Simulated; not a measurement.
# TiO: relaxation and properties, part 3 of 4

The task, for TiO: find the equilibrium cell and see whether it has a gap, which orbitals make up the states near it and how charge is shared.

DFT PBE, scalar-relativistic, plane waves, PAW.

### 4 Relaxing cell and atoms

input.yaml

```yaml
crystal:
  lattice:
    - [4.6626328997, -2.0806510621, 0.0048508797]
    - [4.6626328997, 2.0806510621, 0.0048508797]
    - [-1.7549745853, 0.0, 5.5837543206]
  atoms:
    - { symbol: Ti, position: [0.0, 0.0, 0.5] }
    - { symbol: Ti, position: [0.3383292507, 0.3383292507, 0.1744207234] }
    - { symbol: Ti, position: [0.6616707493, 0.6616707493, 0.8255792766] }
    - { symbol: Ti, position: [0.3518338659, 0.3518338659, 0.6753795458] }
    - { symbol: Ti, position: [0.6481661341, 0.6481661341, 0.3246204542] }
    - { symbol: O, position: [0.1722092035, 0.1722092035, 0.3458484582] }
    - { symbol: O, position: [0.8277907965, 0.8277907965, 0.6541515418] }
    - { symbol: O, position: [0.1730221256, 0.1730221256, 0.8318740308] }
    - { symbol: O, position: [0.8269778744, 0.8269778744, 0.1681259692] }
    - { symbol: O, position: [0.5, 0.5, 0.0] }
basis:
  ecutwfc: 420
kpoints:
  mp_grid: { grid: [10, 10, 6] }
hamiltonian:
  xc: pbe
scf:
  occupations: { method: gaussian, width: 0.1 }
output:
  forces: true
  stress: true
  eigenvalues: true
relax:
  adjacent_minimum: "off"
  f_tol: 0.005
  max_steps: 80
  cell: { stress_tol: 0.05 }
```

On the command line:

```sh
$ dft run input.yaml --threads 2 --pin off --max-ram 5120MiB --backend cpu --events-out ev --progress --plain --runs-dir out
```

The log of the run:

```text
Warning: RAYON_NUM_THREADS=2 ignored (pool sized by the plan → 2); use --threads N
Engine: dft, x86_64-unknown-linux-gnu
Pseudopotentials: kind: paw
Pseudopotential: Ti, paw, valence charge 12, recommended cutoff 420 eV (normal), Ti.paw
Pseudopotential: O, paw, valence charge 6, recommended cutoff 420 eV (normal), O.paw
Functional definition: PBE
  parameter kappa = 0.804
  parameter beta = 0.06672455060314922
  exchange = pbe_x(kappa = kappa, mu = beta*pi^2/3)
  correlation = pbe_c(beta = beta)
Crystal: 10 atoms, lattice volume = 108.375 Å³
Basis set: ecut = 420 eV, 2093 PW (Γ), exchange–correlation on 72×72×80 points (8 copies of the dense FFT grid, shifted against one another)
Bands: 55, of which v1, the nominal top of the filled ones, is band 45 counted from 1 (44 counted from 0)
Symmetry: 4 space group operations
Space group: C2/m (ITA 12), of the structure as read, at distance tolerance 4.8e-5 Å
k-points: 172 of 600
Non-local potential: Ti, projectors of the file, l = 0: 3, l = 1: 2, l = 2: 3, l = 3: 1
Non-local potential: O, projectors of the file, l = 0: 2, l = 1: 2, l = 2: 1
PAW form: soft (Blöchl's): semilocal exchange-correlation on the pseudo side does not see the compensation charge
PAW one-centre angular grid: Ti, 590 points (default); XC on 64 Gauss nodes
PAW one-centre angular grid: O, 110 points (default); XC on 64 Gauss nodes
Initial density: superposition of atomic densities (neutral atoms: chi_scale 0, normalization atom), corrected by the library's trained network
Initial wavefunctions: pseudopotential atomic-orbital guess
Functional: x = pbe(κ = 0.804, μ = 0.2195149727645171), c = pbe(β = 0.06672455060314922)
SCF iter   1: F=—  HF=-15348.393452 eV  |F-HF|=—  |Δ(HF+E_count)|=         —  Δρ=1.72e-2  dr2=6.77e-1  ethr=1.77e-3  ⟨swp⟩=4.5  Hψ=35222  notcnv=0
preconditioner: auto → LDOS  [metal: Δε(μ)=0.004 eV  Ē_g=9.426 eV  σ=0.100 eV  W_gap=0.02  n_scr=36 (ndim 8)  ℏωp=25.2 eV  f_vac=0.022  D(μ)=3.20/eV (n_scr^D=24)  β→1.0]
SCF iter   2: F=—  HF=-15348.483223 eV  |F-HF|=—  |Δ(HF+E_count)|=   8.98e-2  Δρ=2.59e-2  dr2=1.55e0  ethr=7.52e-4  ⟨swp⟩=2.9  Hψ=15963  notcnv=0  defer=488  recentre
SCF iter   3: F=—  HF=-15348.333623 eV  |F-HF|=—  |Δ(HF+E_count)|=   1.50e-1  Δρ=3.73e-3  dr2=2.78e-2  ethr=7.52e-4  ⟨swp⟩=3.1  Hψ=17517  notcnv=0  defer=464
SCF iter   4: F=—  HF=-15348.331777 eV  |F-HF|=—  |Δ(HF+E_count)|=   1.85e-3  Δρ=1.12e-3  dr2=1.89e-3  ethr=3.09e-5  ⟨swp⟩=2.0  Hψ=11367  notcnv=0  defer=377
SCF iter   5: F=—  HF=-15348.331578 eV  |F-HF|=—  |Δ(HF+E_count)|=   1.99e-4  Δρ=2.12e-4  dr2=3.80e-5  ethr=2.10e-6  ⟨swp⟩=2.0  Hψ=10169  notcnv=0  defer=377
SCF iter   6: F=—  HF=-15348.331423 eV  |F-HF|=—  |Δ(HF+E_count)|=   1.55e-4  Δρ=1.08e-4  dr2=1.49e-5  ethr=4.23e-8  ⟨swp⟩=2.0  Hψ=16237  notcnv=0  defer=406
SCF iter   7: F=—  HF=-15348.331422 eV  |F-HF|=—  |Δ(HF+E_count)|=   1.89e-6  Δρ=3.70e-5  dr2=2.02e-6  ethr=1.66e-8  ⟨swp⟩=2.4  Hψ=13202  notcnv=0  defer=406
SCF iter   8: F=-15348.331421 eV  HF=-15348.331421 eV  |F-HF|=1.39e-8  |Δ(HF+E_count)|=   2.04e-7  Δρ=5.83e-6  dr2=2.85e-8  ethr=1.11e-10  ⟨swp⟩=11.5  Hψ=42292  notcnv=0
SCF 1 converged in 8 iterations: F = -15348.331421 eV  dr2 = 2.85e-8
relax step   1: F+E_penalty+E_count = -15348.33142135 eV  Δ(F+E_penalty+E_count) = +0.000e0 eV  max|allowed force component| = 5.266e-2 eV/Å  Δτ_max = 0.0000 Å  P = +0.162 GPa  Ω = 108.375 Å³  (8 SCF iters, dr2 threshold 1.00e-7 eV, accepted)
Crystal: 10 atoms, lattice volume = 108.427 Å³
Initial density: handed on by an earlier stage of this run
Initial wavefunctions: those handed on with the density
iter 1 solved again at ethr=1.72e-6 eV; its pass at ethr=3.10e-3 eV (dr2=1.55e-3 eV) is discarded
SCF iter   1: F=—  HF=-15348.332505 eV  |F-HF|=—  |Δ(HF+E_count)|=         —  Δρ=8.80e-4  dr2=1.52e-3  ethr=1.72e-6  ⟨swp⟩=2.5  Hψ=41602  notcnv=0
preconditioner: auto → LDOS  [metal: Δε(μ)=0.001 eV  Ē_g=9.423 eV  σ=0.100 eV  W_gap=0.01  n_scr=36 (ndim 8)  ℏωp=25.2 eV  f_vac=0.023  D(μ)=3.45/eV (n_scr^D=24)  β→1.0]
SCF iter   2: F=—  HF=-15348.332535 eV  |F-HF|=—  |Δ(HF+E_count)|=   3.05e-5  Δρ=1.00e-3  dr2=2.20e-3  ethr=1.69e-6  ⟨swp⟩=2.0  Hψ=15372  notcnv=0
SCF iter   3: F=—  HF=-15348.332277 eV  |F-HF|=—  |Δ(HF+E_count)|=   2.58e-4  Δρ=2.06e-4  dr2=7.98e-5  ethr=1.69e-6  ⟨swp⟩=2.0  Hψ=12476  notcnv=0
SCF iter   4: F=—  HF=-15348.332117 eV  |F-HF|=—  |Δ(HF+E_count)|=   1.60e-4  Δρ=3.71e-5  dr2=1.45e-6  ethr=8.87e-8  ⟨swp⟩=2.0  Hψ=11056  notcnv=0
SCF iter   5: F=-15348.332117 eV  HF=-15348.332117 eV  |F-HF|=1.02e-8  |Δ(HF+E_count)|=   4.18e-8  Δρ=8.68e-6  dr2=4.62e-8  ethr=3.02e-10  ⟨swp⟩=7.3  Hψ=37558  notcnv=0
SCF 2 converged in 5 iterations: F = -15348.332117 eV  dr2 = 4.62e-8
relax step   2: F+E_penalty+E_count = -15348.33211721 eV  Δ(F+E_penalty+E_count) = -6.959e-4 eV  max|allowed force component| = 3.101e-2 eV/Å  Δτ_max = 0.0044 Å  P = -0.003 GPa  Ω = 108.427 Å³  energy of the carried Pulay correction = -1.835e-4 eV  (5 SCF iters, dr2 threshold 2.72e-7 eV, accepted)
Crystal: 10 atoms, lattice volume = 108.401 Å³
iter 1 solved again at ethr=3.45e-6 eV; its pass at ethr=3.10e-3 eV (dr2=3.11e-3 eV) is discarded
SCF iter   1: F=—  HF=-15348.333252 eV  |F-HF|=—  |Δ(HF+E_count)|=         —  Δρ=1.23e-3  dr2=3.05e-3  ethr=3.45e-6  ⟨swp⟩=1.1  Hψ=36664  notcnv=0
preconditioner: auto → LDOS  [metal: Δε(μ)=0.000 eV  Ē_g=9.427 eV  σ=0.100 eV  W_gap=0.00  n_scr=36 (ndim 8)  ℏωp=25.2 eV  f_vac=0.023  D(μ)=3.47/eV (n_scr^D=24)  β→1.0]
SCF iter   2: F=—  HF=-15348.333376 eV  |F-HF|=—  |Δ(HF+E_count)|=   1.24e-4  Δρ=1.44e-3  dr2=4.86e-3  ethr=3.39e-6  ⟨swp⟩=2.0  Hψ=14818  notcnv=0
SCF iter   3: F=—  HF=-15348.332842 eV  |F-HF|=—  |Δ(HF+E_count)|=   5.33e-4  Δρ=2.69e-4  dr2=1.31e-4  ethr=3.39e-6  ⟨swp⟩=2.0  Hψ=12393  notcnv=0
SCF iter   4: F=—  HF=-15348.332833 eV  |F-HF|=—  |Δ(HF+E_count)|=   9.05e-6  Δρ=5.14e-5  dr2=2.57e-6  ethr=1.46e-7  ⟨swp⟩=2.0  Hψ=11438  notcnv=0
SCF iter   5: F=—  HF=-15348.332689 eV  |F-HF|=—  |Δ(HF+E_count)|=   1.44e-4  Δρ=1.13e-5  dr2=6.81e-8  ethr=2.85e-9  ⟨swp⟩=2.0  Hψ=16350  notcnv=0
SCF iter   6: F=-15348.332689 eV  HF=-15348.332689 eV  |F-HF|=1.83e-9  |Δ(HF+E_count)|=   4.32e-8  Δρ=2.64e-6  dr2=3.38e-9  ethr=7.25e-11  ⟨swp⟩=6.1  Hψ=35218  notcnv=0
SCF 3 converged in 6 iterations: F = -15348.332689 eV  dr2 = 3.38e-9
relax step   3: F+E_penalty+E_count = -15348.33268934 eV  Δ(F+E_penalty+E_count) = -5.721e-4 eV  max|allowed force component| = 9.178e-3 eV/Å  Δτ_max = 0.0062 Å  P = -0.036 GPa  Ω = 108.401 Å³  energy of the carried Pulay correction = -9.232e-5 eV  (6 SCF iters, dr2 threshold 6.52e-8 eV, accepted)
Crystal: 10 atoms, lattice volume = 108.370 Å³
iter 1 solved again at ethr=1.58e-7 eV; its pass at ethr=3.10e-3 eV (dr2=1.42e-4 eV) is discarded
SCF iter   1: F=—  HF=-15348.332986 eV  |F-HF|=—  |Δ(HF+E_count)|=         —  Δρ=2.61e-4  dr2=1.41e-4  ethr=1.58e-7  ⟨swp⟩=2.4  Hψ=41527  notcnv=0
preconditioner: auto → LDOS  [metal: Δε(μ)=0.004 eV  Ē_g=9.426 eV  σ=0.100 eV  W_gap=0.02  n_scr=36 (ndim 8)  ℏωp=25.2 eV  f_vac=0.023  D(μ)=3.47/eV (n_scr^D=24)  β→1.0]
SCF iter   2: F=—  HF=-15348.333000 eV  |F-HF|=—  |Δ(HF+E_count)|=   1.41e-5  Δρ=3.21e-4  dr2=2.34e-4  ethr=1.57e-7  ⟨swp⟩=2.0  Hψ=15077  notcnv=0
SCF iter   3: F=—  HF=-15348.332974 eV  |F-HF|=—  |Δ(HF+E_count)|=   2.61e-5  Δρ=5.52e-5  dr2=5.69e-6  ethr=1.57e-7  ⟨swp⟩=2.0  Hψ=12675  notcnv=0
SCF iter   4: F=—  HF=-15348.332825 eV  |F-HF|=—  |Δ(HF+E_count)|=   1.49e-4  Δρ=1.02e-5  dr2=9.03e-8  ethr=6.32e-9  ⟨swp⟩=2.0  Hψ=11616  notcnv=0
SCF iter   5: F=-15348.332825 eV  HF=-15348.332825 eV  |F-HF|=1.27e-9  |Δ(HF+E_count)|=   1.04e-9  Δρ=2.51e-6  dr2=3.42e-9  ethr=1.71e-11  ⟨swp⟩=5.5  Hψ=34102  notcnv=0
SCF 4 converged in 5 iterations: F = -15348.332825 eV  dr2 = 3.42e-9
relax step   4: F+E_penalty+E_count = -15348.33282541 eV  Δ(F+E_penalty+E_count) = -1.361e-4 eV  max|allowed force component| = 4.747e-3 eV/Å  Δτ_max = 0.0008 Å  P = +0.018 GPa  Ω = 108.370 Å³  energy of the carried Pulay correction = +1.846e-5 eV  (5 SCF iters, dr2 threshold 1.54e-8 eV, accepted)
Initial wavefunctions: pseudopotential atomic-orbital guess (no wavefunctions were taken with the density)
iter 1 solved again at ethr=2.15e-7 eV; its pass at ethr=3.10e-3 eV (dr2=1.93e-4 eV) is discarded
SCF iter   1: F=—  HF=-15348.332936 eV  |F-HF|=—  |Δ(HF+E_count)|=         —  Δρ=6.01e-5  dr2=1.14e-7  ethr=2.15e-7  ⟨swp⟩=4.7  Hψ=60857  notcnv=0
eigensolver tolerance schedule: the retry pair's looser diagonalisation over-reported the residual by 1689.98 of it (diagonalisation noise at 0.13 of the residual, at the tolerance the schedule requests for it); recorded, not acted on — ethr = c·dr2/N_el stays at c = 1.0e-1
preconditioner: auto → LDOS  [metal: Δε(μ)=0.001 eV  Ē_g=9.427 eV  σ=0.100 eV  W_gap=0.00  n_scr=36 (ndim 8)  ℏωp=25.2 eV  f_vac=0.023  D(μ)=3.46/eV (n_scr^D=24)  β→1.0]
SCF iter   2: F=—  HF=-15348.332827 eV  |F-HF|=—  |Δ(HF+E_count)|=   1.09e-4  Δρ=6.03e-6  dr2=5.52e-8  ethr=1.27e-10  ⟨swp⟩=3.2  Hψ=20628  notcnv=0
SCF iter   3: F=—  HF=-15348.332827 eV  |F-HF|=—  |Δ(HF+E_count)|=   4.60e-9  Δρ=4.61e-6  dr2=3.97e-8  ethr=6.13e-11  ⟨swp⟩=2.0  Hψ=12940  notcnv=0
SCF iter   4: F=—  HF=-15348.332827 eV  |F-HF|=—  |Δ(HF+E_count)|=  8.73e-10  Δρ=1.32e-6  dr2=2.59e-9  ethr=4.41e-11  ⟨swp⟩=2.0  Hψ=10231  notcnv=0
SCF iter   5: F=—  HF=-15348.332827 eV  |F-HF|=—  |Δ(HF+E_count)|=  2.78e-10  Δρ=3.54e-7  dr2=2.55e-10  ethr=2.87e-12  ⟨swp⟩=2.0  Hψ=12751  notcnv=0
SCF iter   6: F=-15348.332827 eV  HF=-15348.332827 eV  |F-HF|=3.64e-12  |Δ(HF+E_count)|=  1.27e-11  Δρ=6.71e-8  dr2=7.16e-12  ethr=1.00e-12  ⟨swp⟩=7.5  Hψ=32165  notcnv=0
SCF 5 converged in 6 iterations: F = -15348.332827 eV  dr2 = 7.16e-12
relax step   5: F+E_penalty+E_count = -15348.33282680 eV  Δ(F+E_penalty+E_count) = -1.391e-6 eV  max|allowed force component| = 4.728e-3 eV/Å  Δτ_max = 0.0000 Å  P = +0.018 GPa  Ω = 108.370 Å³  stress off target by 2.63e-2 GPa  SCF on the basis re-selected at this cell (its energy is not comparable with the rows above)  (6 SCF iters)
basis re-selected at this cell: Δ(F+E_penalty+E_count) = -1.391e-6 eV, ΔP = -0.000 GPa vs the last step (what re-selecting the basis moved, of the pressure what is left beyond the Pulay correction that the steps carried, after the strain that the cell walked since its last selection, with what the two solves' SCF thresholds leave and, on support functions, any second-order correction that the steps lacked; it is no measure of the basis error at this ecutwfc). This SCF's stress stands 2.63e-2 GPa from its target on what of the cell is left free (relax.cell.stress_tol is 5.00e-2 GPa) and its largest allowed force component is 4.73e-3 eV/Å (relax.f_tol is 5.00e-3 eV/Å): within both
SCF converged after 6 iterations
Free energy (F): -15348.332827 eV
Harris-Foulkes:  -15348.332827 eV  (|F-HF|=3.64e-12)
Internal energy: -15348.315516 eV  (E = F + TS)
E sigma→0 (E₀):  -15348.324171 eV
Entropy (-TS):   -0.017311 eV (-1.731 meV/atom)
Fermi energy:    14.607614 eV
--- Per-component energies (eV) ---
  E_band       = -685.952302
  E_kinetic    = 2251.213713
  E_local      = -5412.885747  (includes V_loc(G=0)·N_el)
  E_nonlocal   = 277.216080
  E_hartree    = 2159.641109
  E_xc         = -862.286021
  E_vxc        = -1089.069602  (∫ρ·V_xc dr)
  E_paw        = -6028.154448  (= ΣΔE_a)
  E_vpaw       = -1031.721695  (= ΣTr[D̂ρ^β])
  E_aug_tail   = 0.012759  (compensation charges beyond the density's cutoff)
  E_ewald      = -7733.072960
  E_smearing   = -0.017311  (= −TS)
  E_closure    = 0.000000  (closes the sum)
  Σ components = -15348.332827   (vs F -15348.332827, Δ=0.00e0)
--- Forces (eV/Å), atoms counted from 1 ---
  atom   1  Ti    -0.00000000     0.00000000     0.00000000
  atom   2  Ti     0.00009071    -0.00000000    -0.00333119
  atom   3  Ti    -0.00009071     0.00000000     0.00333119
  atom   4  Ti     0.00170612    -0.00000000     0.00472840
  atom   5  Ti    -0.00170612     0.00000000    -0.00472840
  atom   6  O      0.00134074     0.00000000    -0.00034795
  atom   7  O     -0.00134074    -0.00000000     0.00034795
  atom   8  O     -0.00224433     0.00000000     0.00135508
  atom   9  O      0.00224433    -0.00000000    -0.00135508
  atom  10  O     -0.00000000     0.00000000     0.00000000
  max |Σ_I F_I| component: 1.95e-18 eV/Å
--- Stress (GPa, compression-positive) ---
        0.010943      -0.000000      -0.007225
       -0.000000       0.026273      -0.000000
       -0.007225      -0.000000       0.016304
  P = ⅓ Tr σ = 0.0178 GPa (0.178 kbar)
--- Band table (eV; the first three rows and the last of 172) ---
  k-point 0: bands = ["-43.1681", "-43.1116", "-43.0219", "-43.0213", "-42.4964", "-19.8671", "-19.6881", "-19.6436", "-19.5231", "-19.5065", "-19.4893", "-19.4542", "-19.4136", "-19.3547", "-19.2312", "-19.1530", "-18.9707", "-18.9639", "-18.8840", "-18.3621", "-6.6107", "-5.8514", "-5.7617", "-5.6590", "-5.1780", "7.0461", "7.2644", "7.3319", "7.4476", "7.4492", "7.7868", "8.1130", "8.5953", "8.6405", "8.8123", "8.9416", "9.3315", "9.7755", "9.9681", "10.0615", "11.6503", "12.5449", "13.8629", "14.1352", "14.1353", "14.4670", "14.9971", "15.3080", "15.3902", "15.5082", "15.7926", "16.0674", "16.2587", "16.3211", "16.4903"]
  k-point 1: bands = ["-43.1646", "-43.1143", "-43.0265", "-43.0176", "-42.4964", "-19.8443", "-19.6737", "-19.6399", "-19.5345", "-19.5239", "-19.4765", "-19.4532", "-19.3987", "-19.3716", "-19.2275", "-19.1603", "-18.9858", "-18.9756", "-18.8819", "-18.3623", "-6.5579", "-5.8765", "-5.7584", "-5.6705", "-5.2007", "7.1318", "7.3003", "7.3748", "7.4693", "7.5607", "7.8085", "8.1298", "8.4028", "8.7134", "8.7819", "8.9988", "9.2029", "9.7520", "9.8141", "9.8980", "11.7923", "12.7059", "13.8506", "14.1472", "14.1596", "14.5378", "15.0584", "15.2286", "15.3123", "15.4062", "15.8473", "16.1237", "16.1811", "16.3681", "16.3721"]
  k-point 2: bands = ["-43.1556", "-43.1217", "-43.0302", "-43.0156", "-42.4963", "-19.7850", "-19.6603", "-19.6308", "-19.5466", "-19.5405", "-19.4647", "-19.4512", "-19.4193", "-19.3642", "-19.2195", "-19.1806", "-19.0171", "-18.9974", "-18.8787", "-18.3626", "-6.4222", "-5.9648", "-5.7638", "-5.6730", "-5.2465", "7.3405", "7.3913", "7.4900", "7.5211", "7.7309", "7.9461", "8.1337", "8.2282", "8.4853", "8.7930", "9.0045", "9.2022", "9.3605", "9.6165", "9.7326", "11.9820", "13.0524", "13.9109", "14.1245", "14.1383", "14.7687", "14.9615", "15.0863", "15.2290", "15.4927", "15.8143", "15.9549", "16.1273", "16.3159", "16.5081"]
  k-point 171: bands = ["-43.1415", "-43.1104", "-43.0453", "-43.0247", "-42.4982", "-19.7297", "-19.6377", "-19.6223", "-19.6146", "-19.5826", "-19.4572", "-19.4289", "-19.4113", "-19.2776", "-19.2689", "-19.0980", "-19.0948", "-18.9847", "-18.9565", "-18.3620", "-6.0583", "-6.0547", "-5.9419", "-5.6813", "-5.3082", "6.8721", "7.1197", "7.6400", "7.6570", "7.6954", "7.8559", "8.3991", "8.4370", "8.7723", "9.0747", "9.0971", "9.2825", "9.5035", "9.5417", "9.5544", "11.8530", "13.0472", "13.0989", "13.5484", "13.8025", "14.3583", "14.3698", "15.3400", "15.3540", "16.1810", "16.2629", "16.3793", "16.4361", "16.5295", "16.5629"]
--- Relaxed structure (4 steps of the walk, 4 accepted, 1 SCFs on fresh bases) ---
  F+E_penalty+E_count = -15348.33282680 eV   max|allowed force component| = 4.728e-3 eV/Å   (the final SCF, on the basis selected at the relaxed cell)
  cell:  # Å, volume = 108.3696 Å³
    - [4.663448840190487, -2.0829389627827175, 0.00823867660938849]
    - [4.663448840190487, 2.0829389627827175, 0.008238676609388491]
    - [-1.7512156285814109, 1.9208849061714745e-18, 5.575103424052345]
  atoms:
    - { symbol: Ti, position: [0.0, 0.0, 0.49999999999999994] }
    - { symbol: Ti, position: [0.3378476774637519, 0.3378476774637519, 0.17330990629359067] }
    - { symbol: Ti, position: [0.662152322536248, 0.662152322536248, 0.8266900937064091] }
    - { symbol: Ti, position: [0.3510023971889453, 0.3510023971889453, 0.6747921859675481] }
    - { symbol: Ti, position: [0.6489976028110546, 0.6489976028110546, 0.3252078140324518] }
    - { symbol: O, position: [0.1714230887409241, 0.1714230887409241, 0.3441454397911451] }
    - { symbol: O, position: [0.8285769112590756, 0.8285769112590756, 0.6558545602088548] }
    - { symbol: O, position: [0.17265241623778937, 0.17265241623778937, 0.8314850213948516] }
    - { symbol: O, position: [0.8273475837622106, 0.8273475837622106, 0.16851497860514866] }
    - { symbol: O, position: [0.49999999999999994, 0.49999999999999994, 2.168404344971009e-19] }
```

Wall time 1.7 min (2 threads of Intel Xeon Platinum 8488C (Sapphire Rapids), shared host); peak memory 1 GiB.

The steps of the relaxation:

| step | energy from step 1 (eV/cell) | largest force component (eV/Å) | pressure (GPa) | volume (Å³) |
| --- | --- | --- | --- | --- |
| 1 | 0.0000 | 0.0527 | 0.16 | 108.37 |
| 2 | -0.0007 | 0.0310 | 0.00 | 108.43 |
| 3 | -0.0013 | 0.0092 | -0.04 | 108.40 |
| 4 | -0.0014 | 0.0047 | 0.02 | 108.37 |
| 5 | -0.0014 | 0.0047 | 0.02 | 108.37 |

Step 1 is the start. Step 5 repeats the geometry before it on a plane-wave basis chosen anew for that cell, so its energy need not be comparable with the rows above.

Lengths and angles in the start's conventional setting:

|  | before | after | change |
| --- | --- | --- | --- |
| a (Å) | 9.325 | 9.327 | 0.0 % |
| b (Å) | 4.161 | 4.166 | +0.1 % |
| c (Å) | 5.853 | 5.844 | -0.2 % |
| β (°) | 107.39 | 107.34 | 0.0 % |
| volume (Å³/atom) | 10.84 | 10.84 | 0.0 % |
| shortest distance (Å) | 1.987 | 1.992 | +0.2 % |
| space group (0.01 Å) | C2/m | C2/m | same |

The run keeps the 4 symmetry operations of the start, so it could not have lowered the symmetry.

(Part 3 of 4 ends here.)
